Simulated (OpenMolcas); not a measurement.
# Er²⁺ among point charges: CASSCF and CASPT2 levels and susceptibility

Aim: the splitting of the states of Er²⁺ in the field of 8 point charges, its lowest levels with spin-orbit coupling and its magnetic susceptibility.

Method: state-averaged CASSCF and CASPT2, spin-orbit coupling by RASSI with atomic mean-field integrals. Code: OpenMolcas 26.06.

## Step 1: Starting point

- Species: Er²⁺ (erbium, Z = 68, 66 electrons)
- Basis: ANO-RCC-VTZP [8s7p5d3f2g1h], 104 functions
- Scalar Hamiltonian: DKH2, point nucleus
- Inactive shells: 1s 2s 2p 3s 3p 3d 4s 4p 4d 5s 5p
- Active space: 12 electrons in 7 orbitals (4f)
- Some configurations of this space: 4f12
- Orbitals: optimised for the highest spin of each parity, averaged over all roots

Outer shells as boxes (Hund's rule):

4f12
```
4f [↑↓][↑↓][↑↓][↑↓][↑↓][↑ ][↑ ]
```

The ion sits among 8 point charges of -0.75 e arranged as a hexagonal bipyramid (D6h), 2.6 Å from the ion, with the axial distance 2.626 Å.

The work runs as a chain of OpenMolcas steps in one folder; each step below is one input file. Labels, J, g values, rates, χT and fits are worked out afterwards by a script from the matrices that RASSI stores. The input lists half of the charges; inversion (Group=XYZ) makes the rest.

## Step 2: One- and two-electron integrals

Contents of a.inp:

```
&GATEWAY
Coord
1

Er 0.0 0.0 0.0
Basis=ANO-RCC-VTZP
Group=XYZ
NoMove
AngMom=0.0 0.0 0.0
AMFI
XField
4 Angstrom 0
2.600000 0.000000 0.000000 -0.750000
1.300000 2.251666 0.000000 -0.750000
1.300000 -2.251666 0.000000 -0.750000
0.000000 0.000000 2.626000 -0.750000
&SEWARD
```

On the command line:

```
$ OMP_NUM_THREADS=1 MOLCAS_MEM=2252 MOLCAS_PROJECT=a pymolcas a.inp > a.log
```

Standard output:

```text
Basis set label: ER.ANO-RCC...8S7P5D3F2G1H.

      Electronic valence basis set:
      ------------------
      Associated Effective Charge  68.000000 au
      Associated Actual Charge     68.000000 au
      Nuclear Model: Point charge

      Shell  nPrim  nBasis  Cartesian Spherical Contaminant
         s      25       8        X
         p      22       7        X
         d      15       5                 X
         f      11       3                 X
         g       4       2                 X
         h       2       1                 X
                  Relativistic Douglas-Kroll-Hess integrals:
                    - DKH order of Hamiltonian: 2
                    - DKH order of Properties : 0
                  Atomic mean-field integrals
```

## Step 3: CASSCF: triplets of even parity, 21 roots

Contents of a.inp:

```
&RASSCF
FileOrb=start.orb
Symmetry=1
Spin=3
nActEl=12 0 0
Inactive=15 12
Ras2=0 7
CIRoot=21 21 1
SDav=21
CIMx=300
Iter=120 100
PrWF=0.3
OrbListing=Nothing
MaxOrb=0
>>> COPY $Project.JobIph JOB001
```

start.orb holds the contracted functions of the basis, ordered by shell, or the orbitals of the step before.

Standard output:

```text
Wave function specifications:
      -----------------------------

      Number of closed shell electrons          54
      Number of electrons in active shells      12
      Max number of holes in RAS1 space          0
      Max nr of electrons in RAS3 space          0
      Number of inactive orbitals               27
      Number of active orbitals                  7
      Number of secondary orbitals              70
      Spin quantum number                      1.0
      State symmetry                             1
Orbital specifications:
      -----------------------

      Symmetry species                           1   2
                                                ag  au
      Frozen orbitals                            0   0
      Inactive orbitals                         15  12
      Active orbitals                            0   7
      RAS1 orbitals                              0   0
      RAS2 orbitals                              0   7
      RAS3 orbitals                              0   0
      Secondary orbitals                        36  34
      Deleted orbitals                           0   0
      Number of basis functions                 51  53
      Number of CSFs                            21
      Number of root(s) required                21
      Iter CI   SX   CI       RASSCF       Energy    max ROT     max BLB   max BLB  Level Ln srch  Step   QN
          iter iter root      energy       change     param      element    value   shift minimum  type update
 Nr of preliminary CI iterations:   1
      Total energies have been shifted. Add               -13000.00 au
        1   1   18    0   -76.01637870    0.00E+00  -3.02E-02   17  33 2 -1.26E-01*  0.00   0.00    SX    NO
        2   1   16    0   -76.00309694    1.33E-02*  3.96E-02   19  35 2  1.92E-01*  0.00   0.00    SX    NO
        3   1   18    0   -75.97285493    3.02E-02*  5.78E-02   18  34 2 -2.73E-01*  0.08   0.00    SX    NO
        4   1   13    0   -75.91037783    6.25E-02* -7.48E-02   18  34 2  4.07E-01*  0.00   0.00    SX    NO
        5   1   16    0   -75.83361985    7.68E-02*  4.56E-02   18  34 2 -4.98E-01*  0.25   0.43    SX   YES
        6   1   15    0   -76.02805839   -1.94E-01*  6.22E-03   18  34 2  5.50E-02*  0.00   0.90    QN   YES
        7   1   15    0   -76.03030122   -2.24E-03*  1.54E-03   18  34 2 -1.45E-02*  0.00   0.80    QN   YES
        8   1   11    0   -76.03047956   -1.78E-04* -1.49E-04   17  40 2  9.62E-04*  0.00   0.97    QN   YES
        9   1    9    0   -76.03048067   -1.10E-06* -2.97E-05    9  18 1 -1.02E-04*  0.00   0.97    QN   YES
       10   1    6    0   -76.03048069   -2.24E-08*  5.05E-06   12  22 2 -1.56E-05   0.00   1.10    QN   YES
       11   1    3    0   -76.03048069   -3.93E-10  -5.68E-07    9  18 1  1.85E-06   0.00   1.07    QN   YES
      Convergence after 11 iterations
       12   1    3    0   -76.03048069   -3.46E-11  -5.68E-07   16  32 2  1.60E-07   0.00   1.07    QN   YES
      Natural orbitals and occupation numbers for root  1
      sym 2:   1.508853   1.508853   2.000000   1.999957   1.999957   1.491190   1.491190
      Natural orbitals and occupation numbers for root  2
      sym 2:   1.491190   1.491190   1.999957   1.999957   2.000000   1.508853   1.508853
      Natural orbitals and occupation numbers for root  3
      sym 2:   1.469773   2.000000   1.531510   1.998717   1.469773   1.998717   1.531510
::    RASSCF root number  1 Total energy: -13076.06559579
::    RASSCF root number  2 Total energy: -13076.06559579
::    RASSCF root number  3 Total energy: -13076.06510110
::    RASSCF root number  4 Total energy: -13076.06510110
::    RASSCF root number  5 Total energy: -13076.06439074
::    RASSCF root number  6 Total energy: -13076.06420833
::    RASSCF root number  7 Total energy: -13076.06342540
::    RASSCF root number  8 Total energy: -13076.06342540
::    RASSCF root number  9 Total energy: -13076.06278194
::    RASSCF root number 10 Total energy: -13076.06278194
::    RASSCF root number 11 Total energy: -13076.06254752
::    RASSCF root number 12 Total energy: -13076.03096365
::    RASSCF root number 13 Total energy: -13076.03087088
::    RASSCF root number 14 Total energy: -13076.03087088
::    RASSCF root number 15 Total energy: -13076.03054868
::    RASSCF root number 16 Total energy: -13076.03054868
::    RASSCF root number 17 Total energy: -13076.02972854
::    RASSCF root number 18 Total energy: -13076.02965634
::    RASSCF root number 19 Total energy: -13075.90929072
::    RASSCF root number 20 Total energy: -13075.90633055
::    RASSCF root number 21 Total energy: -13075.90633055
```

## Step 4: Reference wave functions, singlets of even parity, 28 roots

Contents of a.inp:

```
&RASSCF
FileOrb=start.orb
Symmetry=1
Spin=1
nActEl=12 0 0
Inactive=15 12
Ras2=0 7
CIRoot=28 28 1
SDav=28
CIMx=300
Iter=120 100
PrWF=0.3
OrbListing=Nothing
MaxOrb=0
CIOnly
>>> COPY $Project.JobIph JOB002
```

Standard output:

```text
Wave function specifications:
      -----------------------------

      Number of closed shell electrons          54
      Number of electrons in active shells      12
      Max number of holes in RAS1 space          0
      Max nr of electrons in RAS3 space          0
      Number of inactive orbitals               27
      Number of active orbitals                  7
      Number of secondary orbitals              70
      Spin quantum number                      0.0
      State symmetry                             1
Orbital specifications:
      -----------------------

      Symmetry species                           1   2
                                                ag  au
      Frozen orbitals                            0   0
      Inactive orbitals                         15  12
      Active orbitals                            0   7
      RAS1 orbitals                              0   0
      RAS2 orbitals                              0   7
      RAS3 orbitals                              0   0
      Secondary orbitals                        36  34
      Deleted orbitals                           0   0
      Number of basis functions                 51  53
      Number of CSFs                            28
      Number of root(s) required                28
      Iter CI   SX   CI       RASSCF       Energy    max ROT     max BLB   max BLB  Level Ln srch  Step   QN
          iter iter root      energy       change     param      element    value   shift minimum  type update
 Nr of preliminary CI iterations:   1
        1   1    0    0-13075.95182268    0.00E+00   0.00E+00   17  33 2 -7.64E-03*  0.00   0.00    SX    NO
      Natural orbitals and occupation numbers for root  1
      sym 2:   1.175650   1.912175   1.912175   1.175650   1.912175   1.912175   2.000000
      Natural orbitals and occupation numbers for root  2
      sym 2:   1.176191   1.911905   1.911905   1.176191   1.911905   1.911905   2.000000
      Natural orbitals and occupation numbers for root  3
      sym 2:   1.389025   1.981817   1.914438   1.982340   1.043205   1.928317   1.760858
::    RASSCF root number  1 Total energy: -13076.02687896
::    RASSCF root number  2 Total energy: -13076.02668721
::    RASSCF root number  3 Total energy: -13076.02637801
::    RASSCF root number  4 Total energy: -13076.02637801
::    RASSCF root number  5 Total energy: -13076.02600891
::    RASSCF root number  6 Total energy: -13076.02600891
::    RASSCF root number  7 Total energy: -13076.02574950
::    RASSCF root number  8 Total energy: -13076.02574950
::    RASSCF root number  9 Total energy: -13076.02548698
::    RASSCF root number 10 Total energy: -13075.94749292
::    RASSCF root number 11 Total energy: -13075.94621304
::    RASSCF root number 12 Total energy: -13075.94621304
::    RASSCF root number 13 Total energy: -13075.94475101
::    RASSCF root number 14 Total energy: -13075.94475101
::    RASSCF root number 15 Total energy: -13075.92454278
::    RASSCF root number 16 Total energy: -13075.92454175
::    RASSCF root number 17 Total energy: -13075.92223418
::    RASSCF root number 18 Total energy: -13075.92223418
::    RASSCF root number 19 Total energy: -13075.92073802
::    RASSCF root number 20 Total energy: -13075.92073802
::    RASSCF root number 21 Total energy: -13075.91984642
::    RASSCF root number 22 Total energy: -13075.91981658
::    RASSCF root number 23 Total energy: -13075.91932077
::    RASSCF root number 24 Total energy: -13075.91932077
::    RASSCF root number 25 Total energy: -13075.91906736
::    RASSCF root number 26 Total energy: -13075.91906736
::    RASSCF root number 27 Total energy: -13075.91899138
::    RASSCF root number 28 Total energy: -13075.71582856
```

CIOnly: the orbitals of an earlier block are kept, and only the CI is solved.

(Continued in part 2 of 2.)

Of two timed runs behind this, the shorter needed 17 s of wall time and the longer 41 s, on one thread (processor not recorded).
